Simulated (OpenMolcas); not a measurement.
# CuF (fluorocopper): HF/cc-pVTZ

We compute an optimisation with harmonic vibrations of CuF (fluorocopper). 

The calculation is run with OpenMolcas 26.06.

2 further runs of the same task are left out: 1 that didn't finish, 1 set aside as unsound or not needed. Runs told in other sessions of the task aren't counted.

## Step 1: The system as given

CuF has 2 atoms, charge 0, and is taken as a singlet. As SMILES, `[F][Cu]`. The shape is that of a PBE0-D4/def2-TZVP optimisation. The run starts from this shape.

Bond lengths: F1–Cu2 1.765 Å.

## Step 2: An optimisation with harmonic vibrations at HF/cc-pVTZ

coord.xyz

```xyz
2

F      0.751010    -0.268940     0.377080
Cu    -0.751010     0.268940    -0.377080
```

run.inp

```
* CuF Hartree-Fock

&GATEWAY
 BasLib=$CurrDir
 Coord=coord.xyz
 Basis=cc-pVTZ
 Group=NoSym
>>> EXPORT MOLCAS_MAXITER=50
>>> Do While

&SEWARD

&SCF
 PrOrbitals=0

&SLAPAF
>>> EndDo
>>> COPY $Project.Opt.xyz $CurrDir/final.xyz
>>> COPY $Project.slapaf.h5 $CurrDir/final.slapaf.h5

&MCKINLEY

&MCLR
 Thermochemistry
 1
 1.0
 298.15
 End of PT
```

The basis set cc-pVTZ is read from a file made from the Basis Set Exchange's data (not shown).

Started as:

```
$ export MOLCAS_MEM=1860
$ pymolcas run.inp > run.log
```

What values should one expect? Wanted: total energy; dipole moment; HOMO energy; LUMO energy; HOMO–LUMO gap; harmonic wavenumber; zero-point energy.

Answer, from the run:

Level: HF/cc-pVTZ.

| quantity | value |
| --- | --- |
| total energy | -1738.45065 Eh |
| dipole moment | 6.50 D |
| HOMO energy | -11.91 eV |
| LUMO energy | -0.30 eV |
| HOMO–LUMO gap | 11.61 eV |
| harmonic wavenumber | 571 cm⁻¹ |
| zero-point energy | 3.4 kJ/mol |

In words: At the final geometry: Bond lengths: F1–Cu2 1.815 Å. The one mode is real, so the shape is a minimum at this level. Experiment gives 623 cm⁻¹ for the harmonic wavenumber (Huber and Herzberg, Constants of Diatomic Molecules), so the computed value is 52 cm⁻¹ (8 %) too low.

**Sources of the measured values.**

From Huber and Herzberg, Constants of Diatomic Molecules, for the gas: harmonic wavenumber 622.65 cm⁻¹.

Time and hardware: the OpenMolcas run behind this (2 atoms in its input) took 44 s (wall time) on one thread of Arm Neoverse V2. The host was shared, so the time is rough.
